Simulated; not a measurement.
# Li3Bi: structure types compared, part 2 of 3

Aim: relax 3 candidate structures of Li3Bi by the same steps and rank them by energy.

DFT PBE, scalar-relativistic, plane waves, PAW. The steps go on from the part before.

### 6 Probe: one point at the start (candidate B)

File input.yaml:

```yaml
crystal:
  lattice:
    - [4.8064560008, 0.0, 0.0]
    - [-2.4032280004, 4.1625129989, 0.0]
    - [0.0, 0.0, 8.535442]
  atoms:
    - { symbol: Li, position: [0.33333333, 0.66666667, 0.912147] }
    - { symbol: Li, position: [0.66666667, 0.33333333, 0.412147] }
    - { symbol: Li, position: [0.0, 0.0, 0.25] }
    - { symbol: Li, position: [0.0, 0.0, 0.75] }
    - { symbol: Li, position: [0.33333333, 0.66666667, 0.587853] }
    - { symbol: Li, position: [0.66666667, 0.33333333, 0.087853] }
    - { symbol: Bi, position: [0.66666667, 0.33333333, 0.75] }
    - { symbol: Bi, position: [0.33333333, 0.66666667, 0.25] }
basis:
  ecutwfc: 420
kpoints:
  mp_grid: { grid: [6, 6, 2] }
hamiltonian:
  xc: pbe
scf:
  occupations: { method: gaussian, width: 0.1 }
  lower_state_search: "off"
output:
  forces: true
  stress: true
  eigenvalues: true
```

On the command line:

```
> dft run input.yaml --threads 1 --pin off --max-ram 2560MiB --backend cpu --events-out ev --progress --plain --runs-dir out
```

Standard output, shortened:

```text
Warning: RAYON_NUM_THREADS=1 ignored (pool sized by the plan → 1); use --threads N
[...]
Pseudopotentials: kind: paw
Pseudopotential: Li, paw, valence charge 3, recommended cutoff 420 eV (normal), Li.paw
Pseudopotential: Bi, paw, valence charge 15, recommended cutoff 420 eV (normal), Bi.paw
Functional definition: PBE
[...]
Crystal: 8 atoms, lattice volume = 170.768 Å³
[...]
  atom   5  Li     0.00000000    -0.00000000    -0.00987442
  atom   6  Li     0.00000000     0.00000000    -0.00987442
  atom   7  Bi     0.00000000     0.00000000     0.00000000
  atom   8  Bi    -0.00000000    -0.00000000     0.00000000
[...]
--- Stress (GPa, compression-positive) ---
       -0.173082       0.000000       0.000000
        0.000000      -0.173082       0.000000
        0.000000       0.000000      -0.127680
  P = ⅓ Tr σ = -0.1579 GPa (-1.579 kbar)
--- Band table (eV; the first three rows and the last of 14) ---
[...]
```

Run time: 2.4 s. Hardware: 1 thread of Intel Xeon 6975P-C (Granite Rapids), shared host; peak memory 0.47 GiB.

From the probe: pressure -0.2 GPa, largest force 0.01 eV/Å, gap on this mesh 0.44 eV. The gap decides the next run's mesh: 12×12×4 points and a smearing of 0.02 eV.

### 7 The relaxation (candidate B)

Edit input.yaml of step 6 so:

```diff
@@ -17,3 +17,3 @@
 kpoints:
-  mp_grid: { grid: [6, 6, 2] }
+  mp_grid: { grid: [12, 12, 4] }
 hamiltonian:
@@ -21,4 +21,3 @@
 scf:
-  occupations: { method: gaussian, width: 0.1 }
-  lower_state_search: "off"
+  occupations: { method: gaussian, width: 0.02 }
 output:
@@ -27 +26,10 @@
   eigenvalues: true
+  write_density: true
+  write_potential: true
+  elf: true
+  volumetric_format: npy
+relax:
+  adjacent_minimum: "off"
+  f_tol: 0.01
+  max_steps: 80
+  cell: { stress_tol: 0.05 }
```

On the command line:

```
> dft run input.yaml --threads 1 --pin off --max-ram 2560MiB --backend cpu --events-out ev --progress --plain --runs-dir out
```

Standard output:

```text
Warning: RAYON_NUM_THREADS=1 ignored (pool sized by the plan → 1); use --threads N
[... 9 set-up lines as earlier in the session ...]
Crystal: 8 atoms, lattice volume = 170.768 Å³
Basis set: ecut = 420 eV, 3305 PW (Γ), exchange–correlation on 72×72×120 points (8 copies of the dense FFT grid, shifted against one another)
Bands: 32, of which v1, the nominal top of the filled ones, is band 24 counted from 1 (23 counted from 0)
Symmetry: 24 space group operations
Space group: P63/mmc (ITA 194), of the structure as read, at distance tolerance 5.5e-5 Å
k-points: 57 of 576
[... 8 set-up lines as earlier in the session ...]
SCF iter   1: F=—  HF=-26025.532860 eV  |F-HF|=—  |Δ(HF+E_count)|=         —  Δρ=1.14e-3  dr2=4.19e-3  ethr=1.77e-3  ⟨swp⟩=8.2  Hψ=9236  notcnv=0  defer=4
preconditioner: auto → Resta (q_TF=auto, 2.208 Å⁻¹)  ε∞=3.4  [insulator: Δε(μ)=0.429 eV  Ē_g=7.339 eV  σ=0.020 eV  W_gap=1.00  n_scr=34 (ndim 8)  ℏωp=11.4 eV  f_vac=0.000  D(μ)=0.00/eV (n_scr^D=0)  ε∞_Penn≈3.4]
SCF iter   2: F=—  HF=-26025.530046 eV  |F-HF|=—  |Δ(HF+E_count)|=   2.81e-3  Δρ=7.13e-4  dr2=2.03e-3  ethr=8.74e-6  ⟨swp⟩=2.1  Hψ=3580  notcnv=0  defer=127
SCF iter   3: F=—  HF=-26025.529888 eV  |F-HF|=—  |Δ(HF+E_count)|=   1.58e-4  Δρ=4.59e-4  dr2=4.92e-4  ethr=4.23e-6  ⟨swp⟩=2.0  Hψ=3024  notcnv=0  defer=127
SCF iter   4: F=—  HF=-26025.529669 eV  |F-HF|=—  |Δ(HF+E_count)|=   2.19e-4  Δρ=1.67e-4  dr2=7.61e-5  ethr=1.03e-6  ⟨swp⟩=2.0  Hψ=2699  notcnv=0  defer=127
SCF iter   5: F=—  HF=-26025.529652 eV  |F-HF|=—  |Δ(HF+E_count)|=   1.67e-5  Δρ=5.86e-5  dr2=6.95e-6  ethr=1.58e-7  ⟨swp⟩=2.0  Hψ=2709  notcnv=0  defer=127
SCF iter   6: F=—  HF=-26025.529650 eV  |F-HF|=—  |Δ(HF+E_count)|=   2.74e-6  Δρ=2.10e-5  dr2=8.91e-7  ethr=1.45e-8  ⟨swp⟩=2.0  Hψ=2704  notcnv=0  defer=127
SCF iter   7: F=-26025.529649 eV  HF=-26025.529649 eV  |F-HF|=6.41e-8  |Δ(HF+E_count)|=   3.74e-7  Δρ=5.58e-6  dr2=6.24e-8  ethr=2.08e-10  ⟨swp⟩=12.5  Hψ=14155  notcnv=0
SCF 1 converged in 7 iterations: F = -26025.529649 eV  dr2 = 6.24e-8
relax step   1: F+E_penalty+E_count = -26025.52964923 eV  Δ(F+E_penalty+E_count) = +0.000e0 eV  max|allowed force component| = 6.537e-3 eV/Å  Δτ_max = 0.0000 Å  P = -0.172 GPa  Ω = 170.768 Å³  (7 SCF iters, dr2 threshold 1.00e-7 eV, accepted)
Crystal: 8 atoms, lattice volume = 169.312 Å³
Basis set: ecut = 420 eV, 3293 PW (Γ), exchange–correlation on 72×72×120 points (8 copies of the dense FFT grid, shifted against one another)
[... 2 set-up lines as earlier in the session ...]
iter 1 solved again at ethr=8.15e-8 eV; its pass at ethr=3.10e-3 eV (dr2=3.91e-5 eV) is discarded
SCF iter   1: F=—  HF=-26025.530277 eV  |F-HF|=—  |Δ(HF+E_count)|=         —  Δρ=2.48e-4  dr2=1.49e-4  ethr=8.15e-8  ⟨swp⟩=3.0  Hψ=10858  notcnv=0
eigensolver tolerance schedule calibrated: the retry pair's looser diagonalisation under-reported the residual by θ = 0.74 (0.16/decade); ethr = c·dr2/N_el runs at the constant in force after the calibration composes with the one it found (an armed cap, an earlier calibration), c = 3.9e-2
preconditioner: auto → Resta (q_TF=auto, 2.211 Å⁻¹)  ε∞=3.4  [insulator: Δε(μ)=0.412 eV  Ē_g=7.380 eV  σ=0.020 eV  W_gap=1.00  n_scr=34 (ndim 8)  ℏωp=11.4 eV  f_vac=0.000  D(μ)=0.00/eV (n_scr^D=0)  ε∞_Penn≈3.4]
SCF iter   2: F=—  HF=-26025.530230 eV  |F-HF|=—  |Δ(HF+E_count)|=   4.74e-5  Δρ=1.26e-4  dr2=3.08e-5  ethr=8.15e-8  ⟨swp⟩=2.0  Hψ=2850  notcnv=0
SCF iter   3: F=—  HF=-26025.530284 eV  |F-HF|=—  |Δ(HF+E_count)|=   5.35e-5  Δρ=3.51e-5  dr2=3.66e-6  ethr=2.47e-8  ⟨swp⟩=3.0  Hψ=3371  notcnv=0
SCF iter   4: F=—  HF=-26025.530284 eV  |F-HF|=—  |Δ(HF+E_count)|=   8.09e-7  Δρ=7.65e-6  dr2=2.33e-7  ethr=2.94e-9  ⟨swp⟩=2.3  Hψ=2435  notcnv=0
SCF iter   5: F=-26025.530284 eV  HF=-26025.530284 eV  |F-HF|=6.67e-9  |Δ(HF+E_count)|=   8.45e-8  Δρ=1.63e-6  dr2=7.46e-9  ethr=8.65e-11  ⟨swp⟩=9.4  Hψ=10340  notcnv=0
SCF 2 converged in 5 iterations: F = -26025.530284 eV  dr2 = 7.46e-9
relax step   2: F+E_penalty+E_count = -26025.53028442 eV  Δ(F+E_penalty+E_count) = -6.352e-4 eV  max|allowed force component| = 1.126e-2 eV/Å  Δτ_max = 0.0045 Å  P = +0.052 GPa  Ω = 169.312 Å³  energy of the carried Pulay correction = +9.950e-5 eV  (5 SCF iters, dr2 threshold 1.08e-7 eV, accepted)
Crystal: 8 atoms, lattice volume = 169.641 Å³
iter 1 solved again at ethr=2.25e-8 eV; its pass at ethr=3.10e-3 eV (dr2=1.08e-5 eV) is discarded
SCF iter   1: F=—  HF=-26025.530352 eV  |F-HF|=—  |Δ(HF+E_count)|=         —  Δρ=9.33e-5  dr2=1.30e-5  ethr=2.25e-8  ⟨swp⟩=3.0  Hψ=10281  notcnv=0
preconditioner: auto → Resta (q_TF=auto, 2.211 Å⁻¹)  ε∞=3.4  [insulator: Δε(μ)=0.428 eV  Ē_g=7.377 eV  σ=0.020 eV  W_gap=1.00  n_scr=34 (ndim 8)  ℏωp=11.4 eV  f_vac=0.000  D(μ)=0.00/eV (n_scr^D=0)  ε∞_Penn≈3.4]
SCF iter   2: F=—  HF=-26025.530407 eV  |F-HF|=—  |Δ(HF+E_count)|=   5.48e-5  Δρ=4.96e-5  dr2=3.56e-6  ethr=2.25e-8  ⟨swp⟩=2.7  Hψ=2753  notcnv=0
SCF iter   3: F=—  HF=-26025.530406 eV  |F-HF|=—  |Δ(HF+E_count)|=   2.85e-7  Δρ=6.86e-6  dr2=1.19e-7  ethr=7.42e-9  ⟨swp⟩=2.0  Hψ=2151  notcnv=0
SCF iter   4: F=-26025.530406 eV  HF=-26025.530406 eV  |F-HF|=2.82e-9  |Δ(HF+E_count)|=   1.64e-8  Δρ=1.96e-6  dr2=1.42e-8  ethr=3.12e-11  ⟨swp⟩=9.7  Hψ=11181  notcnv=0
SCF 3 converged in 4 iterations: F = -26025.530406 eV  dr2 = 1.42e-8
relax step   3: F+E_penalty+E_count = -26025.53040625 eV  Δ(F+E_penalty+E_count) = -1.218e-4 eV  max|allowed force component| = 8.610e-4 eV/Å  Δτ_max = 0.0028 Å  P = -0.003 GPa  Ω = 169.641 Å³  energy of the carried Pulay correction = +7.694e-5 eV  (4 SCF iters, dr2 threshold 1.50e-8 eV, accepted)
[... 1 set-up line as earlier in the session ...]
iter 1 solved again at ethr=5.21e-7 eV; its pass at ethr=3.10e-3 eV (dr2=2.50e-4 eV) is discarded
SCF iter   1: F=—  HF=-26025.530306 eV  |F-HF|=—  |Δ(HF+E_count)|=         —  Δρ=5.10e-6  dr2=2.57e-8  ethr=5.21e-7  ⟨swp⟩=3.0  Hψ=13847  notcnv=0
eigensolver tolerance schedule: the retry pair's looser diagonalisation over-reported the residual by 9739.11 of it (diagonalisation noise at an unbounded share of the residual, at the tolerance the schedule requests for it); recorded, not acted on — ethr = c·dr2/N_el stays at c = 1.0e-1
preconditioner: auto → Resta (q_TF=auto, 2.211 Å⁻¹)  ε∞=3.4  [insulator: Δε(μ)=0.426 eV  Ē_g=7.376 eV  σ=0.020 eV  W_gap=1.00  n_scr=34 (ndim 8)  ℏωp=11.4 eV  f_vac=0.000  D(μ)=0.00/eV (n_scr^D=0)  ε∞_Penn≈3.4]
SCF iter   2: F=—  HF=-26025.530328 eV  |F-HF|=—  |Δ(HF+E_count)|=   2.14e-5  Δρ=3.78e-6  dr2=1.08e-8  ethr=5.35e-11  ⟨swp⟩=3.5  Hψ=4268  notcnv=0
SCF iter   3: F=—  HF=-26025.530328 eV  |F-HF|=—  |Δ(HF+E_count)|=   2.05e-9  Δρ=1.63e-6  dr2=3.13e-9  ethr=2.25e-11  ⟨swp⟩=2.0  Hψ=2502  notcnv=0
SCF iter   4: F=—  HF=-26025.530328 eV  |F-HF|=—  |Δ(HF+E_count)|=   1.94e-9  Δρ=4.77e-7  dr2=4.43e-10  ethr=6.51e-12  ⟨swp⟩=3.0  Hψ=2954  notcnv=0
SCF iter   5: F=—  HF=-26025.530328 eV  |F-HF|=—  |Δ(HF+E_count)|=  2.80e-10  Δρ=2.53e-7  dr2=9.39e-11  ethr=1.00e-12  ⟨swp⟩=2.0  Hψ=2102  notcnv=0
SCF iter   6: F=-26025.530328 eV  HF=-26025.530328 eV  |F-HF|=1.82e-11  |Δ(HF+E_count)|=  2.55e-11  Δρ=1.27e-7  dr2=1.58e-11  ethr=1.00e-12  ⟨swp⟩=6.4  Hψ=7603  notcnv=0
SCF 4 converged in 6 iterations: F = -26025.530328 eV  dr2 = 1.58e-11
relax step   4: F+E_penalty+E_count = -26025.53032762 eV  Δ(F+E_penalty+E_count) = +7.863e-5 eV  max|allowed force component| = 8.652e-4 eV/Å  Δτ_max = 0.0000 Å  P = -0.002 GPa  Ω = 169.641 Å³  stress off target by 3.31e-3 GPa  SCF on the basis re-selected at this cell (its energy is not comparable with the rows above)  (6 SCF iters)
basis re-selected at this cell: Δ(F+E_penalty+E_count) = +7.863e-5 eV, ΔP = +0.000 GPa vs the last step (what re-selecting the basis moved, of the pressure what is left beyond the Pulay correction that the steps carried, after the strain that the cell walked since its last selection, with what the two solves' SCF thresholds leave and, on support functions, any second-order correction that the steps lacked; it is no measure of the basis error at this ecutwfc). This SCF's stress stands 3.31e-3 GPa from its target on what of the cell is left free (relax.cell.stress_tol is 5.00e-2 GPa) and its largest allowed force component is 8.65e-4 eV/Å (relax.f_tol is 1.00e-2 eV/Å): within both
SCF converged after 6 iterations
Free energy (F): -26025.530328 eV
Harris-Foulkes:  -26025.530328 eV  (|F-HF|=1.82e-11)
Internal energy: -26025.530328 eV  (E = F + TS)
E sigma→0 (E₀):  -26025.530328 eV
Fermi energy:    5.027766 eV
--- Per-component energies (eV) ---
  E_band       = -820.616340
  E_kinetic    = 739.182378
  E_local      = -4425.860127  (includes V_loc(G=0)·N_el)
  E_nonlocal   = 915.108242
  E_hartree    = 1485.759154
  E_xc         = -365.217912
  E_vxc        = -370.018311  (∫ρ·V_xc dr)
  E_paw        = -21454.701682  (= ΣΔE_a)
  E_vpaw       = -650.546184  (= ΣTr[D̂ρ^β])
  E_aug_tail   = -0.000849  (compensation charges beyond the density's cutoff)
  E_ewald      = -2919.799532
  E_smearing   = -0.000000  (= −TS)
  E_closure    = 0.000000  (closes the sum)
  Σ components = -26025.530328   (vs F -26025.530328, Δ=0.00e0)
--- Forces (eV/Å), atoms counted from 1 ---
  atom   1  Li    -0.00000000    -0.00000000    -0.00086517
  atom   2  Li    -0.00000000     0.00000000    -0.00086517
  atom   3  Li     0.00000000    -0.00000000     0.00000000
  atom   4  Li     0.00000000     0.00000000     0.00000000
  atom   5  Li    -0.00000000    -0.00000000     0.00086517
  atom   6  Li    -0.00000000     0.00000000     0.00086517
  atom   7  Bi     0.00000000     0.00000000     0.00000000
  atom   8  Bi     0.00000000    -0.00000000     0.00000000
  max |Σ_I F_I| component: 1.85e-17 eV/Å
--- Stress (GPa, compression-positive) ---
       -0.001845       0.000000       0.000000
        0.000000      -0.001845       0.000000
        0.000000       0.000000      -0.003311
  P = ⅓ Tr σ = -0.0023 GPa (-0.023 kbar)
--- Band table (eV; the first three rows and the last of 57) ---
  k-point 0: bands = ["-41.6678", "-41.6612", "-41.6586", "-41.6521", "-41.4819", "-41.4819", "-16.8561", "-16.8535", "-16.8406", "-16.8406", "-16.8406", "-16.8406", "-16.8284", "-16.8284", "-16.8264", "-16.8264", "-5.5063", "-5.2656", "1.5102", "4.2984", "4.3595", "4.3595", "4.8146", "4.8146", "5.6419", "7.0447", "7.4852", "7.8070", "7.8070", "8.0747", "8.0747", "9.2331"]
  k-point 1: bands = ["-41.6672", "-41.6631", "-41.6567", "-41.6527", "-41.4819", "-41.4819", "-16.8557", "-16.8538", "-16.8406", "-16.8406", "-16.8406", "-16.8406", "-16.8281", "-16.8281", "-16.8266", "-16.8266", "-5.4737", "-5.3038", "1.7545", "3.4740", "4.4228", "4.4228", "4.7458", "4.7458", "6.3169", "6.9771", "7.7133", "7.7133", "7.9097", "7.9290", "7.9290", "9.7080"]
  k-point 2: bands = ["-41.6655", "-41.6655", "-41.6543", "-41.6543", "-41.4819", "-41.4819", "-16.8547", "-16.8547", "-16.8406", "-16.8406", "-16.8406", "-16.8406", "-16.8273", "-16.8273", "-16.8273", "-16.8273", "-5.3915", "-5.3915", "2.4483", "2.4483", "4.5813", "4.5813", "4.5813", "4.5813", "6.7795", "6.7795", "7.7250", "7.7250", "7.7250", "7.7250", "9.1058", "9.1058"]
  k-point 56: bands = ["-41.6642", "-41.6642", "-41.6553", "-41.6553", "-41.4820", "-41.4820", "-16.8526", "-16.8526", "-16.8362", "-16.8362", "-16.8345", "-16.8345", "-16.8290", "-16.8290", "-16.8284", "-16.8284", "-5.0794", "-5.0794", "1.9714", "1.9714", "2.3969", "2.3969", "3.5820", "3.5820", "6.8450", "6.8450", "7.3141", "7.3141", "9.7886", "9.7886", "10.2052", "10.2052"]
--- Relaxed structure (3 steps of the walk, 3 accepted, 1 SCFs on fresh bases) ---
  F+E_penalty+E_count = -26025.53032762 eV   max|allowed force component| = 8.652e-4 eV/Å   (the final SCF, on the basis selected at the relaxed cell)
  cell:  # Å, volume = 169.6411 Å³
    - [4.793984522735668, 0.0, 0.0]
    - [-2.396992261367834, 4.151712382038506, 0.0]
    - [0.0, 0.0, 8.523286447890952]
  atoms:
    - { symbol: Li, position: [0.3333333333333333, 0.6666666666666666, 0.9123384675085393] }
    - { symbol: Li, position: [0.6666666666666666, 0.3333333333333333, 0.4123384675085392] }
    - { symbol: Li, position: [-1.1520298531490835e-33, -2.3307728041823264e-33, 0.25] }
    - { symbol: Li, position: [1.2230835420143791e-33, 2.419453986144599e-33, 0.75] }
    - { symbol: Li, position: [0.3333333333333333, 0.6666666666666666, 0.5876615324914607] }
    - { symbol: Li, position: [0.6666666666666666, 0.3333333333333333, 0.08766153249146079] }
    - { symbol: Bi, position: [0.6666666666666666, 0.3333333333333333, 0.75] }
    - { symbol: Bi, position: [0.3333333333333333, 0.6666666666666666, 0.25] }
```

It took 38 s on 1 thread of Intel Xeon 6975P-C (Granite Rapids), shared host; peak memory 0.63 GiB.

Relaxation path:

```
step  E - E(step 1) (eV/cell)  largest force component (eV/Å)  pressure (GPa)  volume (Å³)
   1                   0.0000                          0.0065           -0.17       170.77
   2                  -0.0006                          0.0113            0.05       169.31
   3                  -0.0008                          0.0009            0.00       169.64
   4                  -0.0007                          0.0009            0.00       169.64
```

Step 1 is the start. Step 4 repeats the geometry before it on a plane-wave basis chosen anew for that cell, so its energy need not be comparable with the rows above.

|  | before | after | change |
| --- | --- | --- | --- |
| a (Å) | 4.806 | 4.794 | -0.3 % |
| b (Å) | 4.806 | 4.794 | -0.3 % |
| c (Å) | 8.535 | 8.523 | -0.1 % |
| volume (Å³/atom) | 21.35 | 21.21 | -0.7 % |
| shortest distance (Å) | 2.768 | 2.767 | 0.0 % |
| space group (0.01 Å) | P6_3/mmc | P6_3/mmc | same |

Forces and stress were held to the start's 24 operations: a distortion of lower symmetry was not tested.

Density in a lattice plane of the grid's cell (edges 4.79 and 8.52 Å, at 0.333 of the third edge), which holds Li and Bi.

Values in e/Å³, 12 rows by 6 columns:
```
0.06 0.03 0.06 0.14 0.23 0.14
0.11 0.05 0.11 0.57 2.60 0.56
0.16 0.07 0.16 1.69 8.05 1.68
0.11 0.05 0.11 0.57 2.67 0.57
0.05 0.03 0.06 0.14 0.22 0.14
0.04 0.03 0.04 0.05 0.15 0.05
0.06 0.07 0.06 0.07 9.12 0.07
0.11 0.16 0.11 0.06 0.27 0.06
0.16 0.25 0.16 0.07 0.05 0.07
0.11 0.16 0.11 0.06 0.18 0.06
0.06 0.07 0.06 0.07 8.69 0.07
0.04 0.03 0.04 0.05 0.10 0.05
```
Columns run along the first of these edges and rows up along the second, over one cell in 6 and 12 even steps from the bottom left corner. Atoms in the plane (fractional): Li at (0.67, 0.41), Li at (0.67, 0.09), Bi at (0.67, 0.75).

ELF in the same plane.

Ten even steps from ' ' (0.00) to '@' (0.98):
```
::..  ....--==++++++++++++==
==::....--++****++++++++**++
++--::::==**++==========++**
**==::--++**++==::....--==++
**==::--++**====......::==++
**==::--++**++==::....--==++
++--::::==**++==========++**
==::....--++****++++++++**++
::..  ....--==++++++++++++==
................        ....
::--------::    ==%%%%..  ..
==++++++++==..  ##@@@@::  ::
++********++--    --::  ..==
************++--      ..--++
************++--::....::==++
************++::      ..--++
++********++--    ==--  ..==
==++++++++==..  **@@@@--  ::
::--------::    --@@%%..  ..
................        ....
```
Columns run along the first of these edges and rows up along the second, over one cell in 14 and 20 even steps from the bottom left corner. Atoms in the plane (fractional): Li at (0.67, 0.41), Li at (0.67, 0.09), Bi at (0.67, 0.75).

Both are smooth fields of the valence electrons: close to the nuclei they are not physical.

The highest ELF values outside the cores: 0.65 on the Li–Bi line, 1.3 Å from Li; 0.62 between the atoms, 1.6 Å from Bi.

### 8 Candidate C: Cu3Pd type (P4/mmm, No. 123)

It takes space group P4/mmm (No. 123, tetragonal). The conventional cell has a = 4.199 Å, b = 4.199 Å, c = 4.156 Å, α = 90.00°, β = 90.00°, γ = 90.00°. Li (site symmetry mmm) has 8 Li at 2.95 to 2.97 Å and 4 Bi at 2.95 Å as nearest neighbours. Li (site symmetry 4/mmm) is surrounded by 8 Li at 2.95 Å and 4 Bi at 2.97 Å. Around Bi (site symmetry 4/mmm) lie 12 Li at 2.95 to 2.97 Å.

```
Li Bi
1.0
     4.19941    0.00000    0.00000
     0.00000    4.19941    0.00000
     0.00000    0.00000    4.15625
Li Bi
3 1
Direct
  0.00000 0.50000 0.50000
  0.50000 0.00000 0.50000
  0.50000 0.50000 0.00000
  0.00000 0.00000 0.00000
```

### 9 A first look at the start (candidate C)

File input.yaml:

```yaml
crystal:
  lattice:
    - [4.1994140185, 0.0, 0.0]
    - [0.0, 4.1994140185, 0.0]
    - [0.0, 0.0, 4.1562499036]
  atoms:
    - { symbol: Li, position: [0.0, 0.5, 0.5] }
    - { symbol: Li, position: [0.5, 0.0, 0.5] }
    - { symbol: Li, position: [0.5, 0.5, 0.0] }
    - { symbol: Bi, position: [0.0, 0.0, 0.0] }
basis:
  ecutwfc: 420
kpoints:
  mp_grid: { grid: [4, 4, 4] }
hamiltonian:
  xc: pbe
scf:
  occupations: { method: gaussian, width: 0.1 }
  lower_state_search: "off"
output:
  forces: true
  stress: true
  eigenvalues: true
```

On the command line:

```
> dft run input.yaml --threads 1 --pin off --max-ram 2560MiB --backend cpu --events-out ev --progress --plain --runs-dir out
```

Standard output, shortened:

```text
[...]
SCF converged after 7 iterations
Free energy (F): -13012.159751 eV
[...]
E sigma→0 (E₀):  -13012.152817 eV
Entropy (-TS):   -0.013869 eV (-3.467 meV/atom)
Fermi energy:    6.321794 eV
[...]
--- Forces (eV/Å), atoms counted from 1 ---
  atom   1  Li     0.00000000    -0.00000000     0.00000000
  atom   2  Li     0.00000000    -0.00000000     0.00000000
  atom   3  Li     0.00000000     0.00000000     0.00000000
[...]
--- Stress (GPa, compression-positive) ---
        1.990874       0.000000       0.000000
        0.000000       1.990874       0.000000
        0.000000       0.000000       1.874438
  P = ⅓ Tr σ = 1.9521 GPa (19.521 kbar)
--- Band table (eV; the first three rows and the last of 18) ---
  k-point 0: bands = ["-40.0791", "-40.0490", "-40.0390", "-15.9592", "-15.9517", "-15.9412", "-15.9412", "-15.9352", "-4.8305", "5.1337", "5.1337", "5.2641", "6.5978", "10.3721", "10.4461", "13.0836"]
[...]
```

Run time: 0.81 s. Hardware: 1 thread of Intel Xeon 6975P-C (Granite Rapids), shared host; peak memory 0.37 GiB.

The probe gives pressure 2.0 GPa, largest force 0.00 eV/Å, gap on this mesh none (metal). The gap decides the next run's mesh: 12×12×12 points.

(Part 2 of 3 ends here.)
